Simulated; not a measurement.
# LaSb: the crystal squeezed far

Aim: compress LaSb step by step, far beyond the usual range, and follow pressure and electronic structure. The runs shown use LAPW. Companion runs by PAW are cited. Its runs: the reference run (LAPW); volume scaled by 0.9 (LAPW); volume scaled by 0.8 (LAPW); volume scaled by 0.45 (LAPW).

Computed with an electronic-structure code (DFT, LDA, all-electron LAPW, scalar-relativistic, unless a step's input says otherwise).

1 further run of the same task is left out (it didn't finish).

### Step 1. The structure to begin with

Symmetry: Fm-3m, No. 225, cubic system. The conventional cell has a = 6.490 Å, b = 6.490 Å, c = 6.490 Å, α = 90.00°, β = 90.00°, γ = 90.00°. La (site symmetry m-3m) has 6 Sb at 3.25 Å as nearest neighbours. Sb (site symmetry m-3m) has 6 La at 3.25 Å as nearest neighbours.

Coordinates:

```
La Sb
1.0
     0.00000    3.24500    3.24500
     3.24500    0.00000    3.24500
     3.24500    3.24500    0.00000
La Sb
1 1
Direct
  0.00000 0.00000 0.00000
  0.50000 0.50000 0.50000
```

Whether this phase is the stable one at these pressures isn't tested.

Atoms are numbered in the order of the input: La1, Sb2.

### Step 2. The reference volume, LAPW

Contents of input.yaml:

```yaml
crystal:
  lattice:
    - [0.0, 3.245, 3.245]
    - [3.245, 0.0, 3.245]
    - [3.245, 3.245, 0.0]
  atoms:
    - { symbol: La, position: [0.0, 0.0, 0.0] }
    - { symbol: Sb, position: [0.5, 0.5, 0.5] }
kpoints:
  mp_grid: { grid: [10, 10, 10] }
  band_path:
    path:
      - [0.0, 0.0, 0.0]
      - [0.5, 0.0, 0.5]
      - [0.625, 0.25, 0.625]
      - [0.375, 0.375, 0.75]
      - [0.0, 0.0, 0.0]
      - [0.5, 0.5, 0.5]
      - [0.5, 0.25, 0.75]
      - [0.5, 0.0, 0.5]
    npoints: 14
scf:
  occupations: { method: fermi_dirac, width: 0.05 }
hamiltonian:
  xc: lda
  pseudopotentials: { kind: all_electron, lapw: { basis_error: 0.001 } }
output:
  forces: true
  stress: true
  eigenvalues: true
  populations: true
```

The run is started by

```console
> dft run input.yaml --threads 1 --pin off --max-ram 2048MiB --backend cpu --events-out ev --progress --plain --runs-dir out
```

### Step 3. Volume scaled by 0.9, LAPW

input.yaml: that of step 2 with these lines changed.

```diff
@@ -2,5 +2,5 @@
   lattice:
-    - [0.0, 3.245, 3.245]
-    - [3.245, 0.0, 3.245]
-    - [3.245, 3.245, 0.0]
+    - [0.0, 3.133013053, 3.133013053]
+    - [3.133013053, 0.0, 3.133013053]
+    - [3.133013053, 3.133013053, 0.0]
   atoms:
@@ -20,3 +20,3 @@
       - [0.5, 0.0, 0.5]
-    npoints: 14
+    npoints: 6
 scf:
```

### Step 4. Volume scaled by 0.8, LAPW

input.yaml: that of step 3 with these lines changed.

```diff
@@ -2,5 +2,5 @@
   lattice:
-    - [0.0, 3.133013053, 3.133013053]
-    - [3.133013053, 0.0, 3.133013053]
-    - [3.133013053, 3.133013053, 0.0]
+    - [0.0, 3.012391153, 3.012391153]
+    - [3.012391153, 0.0, 3.012391153]
+    - [3.012391153, 3.012391153, 0.0]
   atoms:
```

### Step 5. Volume scaled by 0.45, LAPW

input.yaml: that of step 4 with these lines changed.

```diff
@@ -2,5 +2,5 @@
   lattice:
-    - [0.0, 3.012391153, 3.012391153]
-    - [3.012391153, 0.0, 3.012391153]
-    - [3.012391153, 3.012391153, 0.0]
+    - [0.0, 2.4866741081, 2.4866741081]
+    - [2.4866741081, 0.0, 2.4866741081]
+    - [2.4866741081, 2.4866741081, 0.0]
   atoms:
```

(Steps that only read results are left out.)

**Question.** What will these runs give? Wanted: LAPW pressure at 0.45 of the volume; PAW pressure at 0.45 of the volume; fitted bulk modulus at zero pressure.

**Answer**, as computed:

| quantity | value |
| --- | --- |
| LAPW pressure at 0.45 of the volume | 199.8 GPa |
| PAW pressure at 0.45 of the volume | 200.0 GPa |
| fitted bulk modulus at zero pressure (LAPW) | 62 GPa |
| its pressure derivative | 3.85 |

In words: By LAPW the pressure climbs to 200 GPa at 0.45 of the first volume. One third-order Birch-Murnaghan curve follows these points (B₀ = 62 GPa, B′ = 3.85, misfit at most 0.06 GPa). A fit over so wide a range leans to the high pressures, so B₀ can be off by several per cent. Where LAPW's pressure is over 3 GPa, PAW's departs from it by at most 0.9 %, at 0.9 of the volume. The ions are at rest, and the electrons smeared by 0.05 eV. Spin-orbit coupling is left out, though the cell holds La; in elements this heavy it can shift bands and gaps by tenths of an eV.

**Sources of the measured values.**

Shubnikov–de Haas oscillations in single crystals grown from tin flux give the extremal areas of the Fermi surface. For the field along [001], the two lowest frequencies are 210.4 and 430.8 T at 1.8 K [1]. A second study, at 2.5 K, finds 212 T for the electron pocket at X and 430 T for the smaller hole pocket at Γ, the latter from a fit to the angle dependence [2]. The two sets agree to within 1%. A similar fit gives the larger hole pocket a minimum of 890 T, for the field along [011] [2]. Spin–orbit coupling splits the Sb 5p states at Γ by several tenths of an eV, so a calculation must include it before its hole pockets are compared with these frequencies.

Soft-x-ray photoemission at 40 K, on a Bridgman crystal cleaved along (100), places the bottom of the La 5d conduction band at X 0.25–0.3 eV below the Fermi level, and the nearly flat top Sb 5p band there at about 0.5 eV [3]. The source concludes that these bands do not cross. In normal-emission spectra presumed to be of LaSb, a valence band disperses from about 0.5 eV near Γ to about 2.5 eV midway between Γ and X, and returns towards 2 eV near X [3]. Raman spectra at 5 K show a broad peak near 18 meV, assigned to phonons because CeSb shows it too [4]. Since first-order Raman scattering is forbidden in ideal rock salt, this peak is better compared with a phonon density of states than with a zone-centre mode.

Sources

[1] "Presence of Exotic Electronic Surface States in LaBi and LaSb" (2016, arXiv:1607.04178)
[2] "Separation of Electron and Hole Dynamics in the Semimetal LaSb" (2017, arXiv:1708.05416)
[3] "Three-dimensional band structure of LaSb and CeSb:Absence of band inversion" (2017, arXiv:1707.05100)
[4] "Multipole polaron in the devil's staircase of CeSb" (2021, arXiv:2105.11772)

Cost: 12 timed runs behind this (inputs of 2 atoms) needed 1.5 to 20 s of wall time each (median 5.8 s), on one thread of Arm Neoverse V2. The hosts were shared, and the program was a development build.
